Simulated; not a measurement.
**FGeH5Si2: trial inputs and their diagnosis**

3 inputs were typed for FGeH5Si2. Each is run as it stands; the log then has to tell whether the result can be used.

The runs use an electronic-structure code, Gaussian basis; the settings change from run to run.

### 1 The molecule

An earlier PBE0-D4 in a triple-zeta def2 set relaxation fixed the geometry.

SMILES `F[SiH]1[SiH2][GeH2]1`, 9 atoms, charge 0, spin multiplicity 1.

Atoms are counted from 1 here; the program's logs count them from 0.

Bond lengths: F1–Si2 1.601 Å, Si2–Si3 2.305 Å, Si2–Ge4 2.362 Å, Si2–H5 1.485 Å, Si3–Ge4 2.421 Å, Si3–H6 1.485 Å, Si3–H7 1.485 Å, Ge4–H8 1.533 Å, Ge4–H9 1.532 Å. Angles: F1–Si2–Si3 125.7°, F1–Si2–Ge4 127.3°, F1–Si2–H5 109.4°, Si3–Si2–Ge4 62.5°, Si3–Si2–H5 114.1°, Ge4–Si2–H5 110.8°, Si2–Si3–Ge4 59.9°, Si2–Si3–H6 115.4°, Si2–Si3–H7 124.3°, Ge4–Si3–H6 107.0°, Ge4–Si3–H7 128.2°, H6–Si3–H7 112.3°, Si2–Ge4–Si3 57.6°, Si2–Ge4–H8 118.5°, Si2–Ge4–H9 122.6°, Si3–Ge4–H8 124.7°, Si3–Ge4–H9 110.9°, H8–Ge4–H9 112.4°.

### 2 Input 1

in.yaml reads:

```yaml
crystal:
  periodic: [false, false, false]
  atoms:
    - {symbol: F, position_ang: [-1.808284, 1.258590, -1.552510]}
    - {symbol: Si, position_ang: [-0.631250, 0.250858, -1.150399]}
    - {symbol: Si, position_ang: [1.132500, 0.733665, 0.252830]}
    - {symbol: Ge, position_ang: [-0.443326, -1.007801, 0.839496]}
    - {symbol: H, position_ang: [-0.261084, -0.570598, -2.330225]}
    - {symbol: H, position_ang: [0.906897, 1.857969, 1.196574]}
    - {symbol: H, position_ang: [2.562663, 0.590371, -0.121833]}
    - {symbol: H, position_ang: [-0.163811, -2.511337, 0.730306]}
    - {symbol: H, position_ang: [-1.205906, -0.647916, 2.118663]}
basis:
  gaussian: {orbitals: ANO-RCC-VTZP, final_grid: {core_spheres: 1, valence_spheres: 1, degree: 3}}
hamiltonian: {xc: {name: wB97M-V}}
scf: {lower_state_search: full}
output: {forces: true}
```

The run is started by

```bash
dft run in.yaml --threads 4 --pin off --events-out ev --progress --plain --max-ram 10444MiB
```

What it wrote, cut to the lines that bear on the results:

```text
Functional definition: wB97M-V
  name "wB97M-V"
  cite "Mardirossian & Head-Gordon, J. Chem. Phys. 144, 214110 (2016) doi:10.1063/1.4952647"
  cite "Becke, J. Chem. Phys. 107, 8554 (1997) doi:10.1063/1.475007"
  cite "Vydrov & Van Voorhis, J. Chem. Phys. 133, 244103 (2010) doi:10.1063/1.3521275"
  # Of w^i u^j: cxij and so on, Table III.
[...]
  gx(w, u) = 1 - cx + cx01*u + cx10*w
  gss(w, u) = css00 + css04*u^4 + css10*w + css20*w^2 + css43*w^4*u^3
  gos(w, u) = cos00 + cos10*w + (cos20 + cos21*u)*w^2 + (cos60 + cos61*u)*w^6
[...]
      + integral(e_c_pw_mod_opposite_spin*gos(b97_w_opposite, b97_u_opposite)) + vv10(b, c)
1661 factors; their error is unknown
427 factors; integrals over basis functions are off by at most 1.6e-5 eV
[...]
mean field -75822.83341519 eV, -2786.4377334459 hartree, gradient 7.0e-5 eV, S^2 0.000000; 0 other end points of the search recorded, 0 dependent functions left out
[...]
reference -75822.83361175 eV, -2786.4377406692 hartree; 37, 37 occupied and 174, 174 virtual orbitals, 1661 factors
Total energy: -75822.83361175 eV, -2786.4377406692 hartree
Relativity: scalar
Atom 0 at    -1.808284     1.258590    -1.552510 Å, force     8.467822   -13.412237     2.433272 eV/Å
Atom 1 at    -0.631250     0.250858    -1.150399 Å, force    -5.697152    14.218028    -0.816145 eV/Å
Atom 2 at     1.132500     0.733665     0.252830 Å, force    -0.085177    -1.362848    -1.054740 eV/Å
Atom 3 at    -0.443326    -1.007801     0.839496 Å, force    -2.473507    -2.063378     2.470405 eV/Å
Atom 4 at    -0.261084    -0.570598    -2.330225 Å, force    -1.153113     1.542876     2.383959 eV/Å
Atom 5 at     0.906897     1.857969     1.196574 Å, force    -0.385608    -1.876689    -1.434313 eV/Å
Atom 6 at     2.562663     0.590371    -0.121833 Å, force    -0.829048    -0.358820     0.672644 eV/Å
Atom 7 at    -0.163811    -2.511337     0.730306 Å, force    -0.442549     2.791353    -0.404593 eV/Å
Atom 8 at    -1.205906    -0.647916     2.118663 Å, force     2.598331     0.521714    -4.250488 eV/Å
Dipole moment:     0.106216    -0.590271     0.340418 e Å
```

It took 30 s on 4 threads of Arm Neoverse V1, shared host; peak memory 1.1 GiB.

**Diagnosis.** The run converged, but a converged run isn't a right one. The integration grid is far too coarse. Its energy carries the error of the grid. To mend it, drop final_grid and take the default grid.

### 3 Input 2

in.yaml reads:

```yaml
crystal:
  periodic: [false, false, false]
  atoms:
    - {symbol: F, position_ang: [-1.808284, 1.258590, -1.552510]}
    - {symbol: Si, position_ang: [-0.631250, 0.250858, -1.150399]}
    - {symbol: Si, position_ang: [1.132500, 0.733665, 0.252830]}
    - {symbol: Ge, position_ang: [-0.443326, -1.007801, 0.839496]}
    - {symbol: H, position_ang: [-0.261084, -0.570598, -2.330225]}
    - {symbol: H, position_ang: [0.906897, 1.857969, 1.196574]}
    - {symbol: H, position_ang: [2.562663, 0.590371, -0.121833]}
    - {symbol: H, position_ang: [-0.163811, -2.511337, 0.730306]}
    - {symbol: H, position_ang: [-1.205906, -0.647916, 2.118663]}
basis:
  gaussian: {orbitals: def2-SVP, final_grid: {core_spheres: 5, valence_spheres: 4, degree: 11}}
hamiltonian: {xc: {name: HF}, dispersion: rvv10}
accuracy: high
output: {forces: true}
```

Same command.

What it wrote:

```text
Error: inconsistent input (hamiltonian.dispersion, hamiltonian.xc): `dispersion: rvv10` has no transferable b for PBE exchange — Sabatini et al. (2013) fitted b=6.3 to rPW86, and the PBE refits of Peng & Perdew (2017) are task-dependent (b=6.6 S22 / b=10.0 layered). Use `xc: {exchange: rpw86, correlation: pbe}` for the original rVV10 or `xc: r2scan` for the r²SCAN+rVV10 pairing
```

It took 0.05 s on 4 threads of Arm Neoverse V1, shared host.

What is wrong: The program refused the input. The dispersion term doesn't go with the functional. To mend it, leave the dispersion key out, or pick one that has parameters for this functional.

### 4 Input 3

in.yaml reads:

```yaml
crystal:
  periodic: [true, true, true]
  atoms:
    - {symbol: F, position_ang: [-1.808284, 1.258590, -1.552510]}
    - {symbol: Si, position_ang: [-0.631250, 0.250858, -1.150399]}
    - {symbol: Si, position_ang: [1.132500, 0.733665, 0.252830]}
    - {symbol: Ge, position_ang: [-0.443326, -1.007801, 0.839496]}
    - {symbol: H, position_ang: [-0.261084, -0.570598, -2.330225]}
    - {symbol: H, position_ang: [0.906897, 1.857969, 1.196574]}
    - {symbol: H, position_ang: [2.562663, 0.590371, -0.121833]}
    - {symbol: H, position_ang: [-0.163811, -2.511337, 0.730306]}
    - {symbol: H, position_ang: [-1.205906, -0.647916, 2.118663]}
basis:
  gaussian: {orbitals: 6-31G}
hamiltonian: {xc: {name: CAM-B3LYP}}
output: {forces: true}
```

Same command.

What it wrote:

```text
Error: YAML parse error: error: line 2 column 3: crystal: missing field `lattice` (a structure is typed as `lattice` and `atoms`, a molecule's as `atoms` in Å alone, or read from a run's directory, `checkpoint`)
 --> <input>:2:3
  |
1 | crystal:
2 |   periodic: [true, true, true]
  |   ^ crystal: missing field `lattice` (a structure is typed as `lattice` and `atoms`, a molecule's as `atoms` in Å alone, or read from a run's directory, `checkpoint`)
3 |   atoms:
4 |     - {symbol: F, position_ang: [-1.808284, 1.258590, -1.552510]}
  |
```

It took 0.05 s on 4 threads of Arm Neoverse V1, shared host.

Diagnosis: The program refused the input. The molecule is marked periodic without a cell. Fix: set periodic to false, or give a lattice.

### 5 How the tries ended

| input | level | ended | cause | time |
| --- | --- | --- | --- | --- |
| 1 | wB97M-V/ANO-RCC-VTZP | converged | the integration grid is far too coarse | 30 s |
| 2 | HF/def2-SVP | refused | the dispersion term doesn't go with the functional | 0.05 s |
| 3 | CAM-B3LYP/6-31G | refused | the molecule is marked periodic without a cell | 0.05 s |

In words: 1 converged, 2 refused. A refusal costs next to no computing time. The dangerous case is the input that converges on a wrong geometry, charge, spin, basis or grid: often only a look at the input shows it.
